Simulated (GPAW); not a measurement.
Wanted: an ASE script for a GPAW 26.7.0 run.

| Quantity | Value |
| --- | --- |
| Task | single point |
| Functional | PBE |
| Potentials or basis | GPAW PAW data sets (gpaw-data 1.2.1) |
| Cutoff | 800 eV |
| Basis | pw |
| k mesh | 9 × 9 × 5 |
| Occupations | fermi-dirac, width 0.05 eV |
| Spin | collinear spin, ferromagnetic start |
| Starting moments | [0.0, 3.0] μB |
| Maxiter | 150 |

The structure of NdHf lies in POSCAR:

```
NdHf
1.0
    3.3826779300      0.0000000000      0.0000000000
   -1.6913389650      2.9294850202      0.0000000000
    0.0000000000      0.0000000000      5.5923230000
Hf Nd
1 1
Direct
    0.0030960000      0.0000340000      0.4972100000
    0.6693380000      0.3285630000     -0.0052760000
```

The cell comes from a database or a generator and needn't be the stable form of this composition.

The cell isn't the ideal one: atoms moved at random, drawn with an rms of 0.05 Å.

These files were run (other wordings do the same):

run.py

```python
from ase.dft.bandgap import bandgap
from ase.io import read, write
from ase.units import GPa
from gpaw import GPAW, PW

atoms = read('POSCAR')
atoms.set_initial_magnetic_moments([0.0, 3.0])

calc = GPAW(mode=PW(800),
            xc='PBE',
            kpts={'size': (9, 9, 5), 'gamma': True},
            occupations={'name': 'fermi-dirac', 'width': 0.05},
            nbands=28,
            convergence={'density': 1e-05, 'energy': 1e-05},
            maxiter=150,
            txt='gpaw.txt')
atoms.calc = calc
energy = atoms.get_potential_energy()
forces = atoms.get_forces()
stress = atoms.get_stress()
calc.write('gs.gpw')
write('result.traj', atoms)
print(f'Energy: {energy:.6f} eV')
print('Forces (eV/A):')
print(forces.round(4))
print('Stress (GPa):', (stress / GPa).round(3))
print('Moments:', calc.get_magnetic_moments().round(3))
print('Fermi level:', round(calc.get_fermi_level(), 4), 'eV')
print(f'Gap: {bandgap(calc)[0]:.4f} eV, direct: {bandgap(calc, direct=True)[0]:.4f} eV')
```

Potentials or basis: GPAW PAW data sets (gpaw-data 1.2.1), pw.

Run with:

```sh
$ OMP_NUM_THREADS=1 python run.py
```

It gave:

```json
{"Pressure": "-3.9 GPa", "Largest force": "0.045 eV/Å", "Band gap on the k mesh": "none (metal or under the smearing width)", "Net moment": "3.70 μB per cell", "Site moments": "Hf -0.07; Nd +3.24 μB"}
```

Caveat: one-centre terms of the f shell are cut off; the magnetic or orbital state may not be the lowest; without U or exact exchange the f levels are misplaced, which can close gaps and shift moments and volumes.

Wall time 19 min on 1 thread of Arm Neoverse V2 (shared host), peak memory 0.91 GiB.
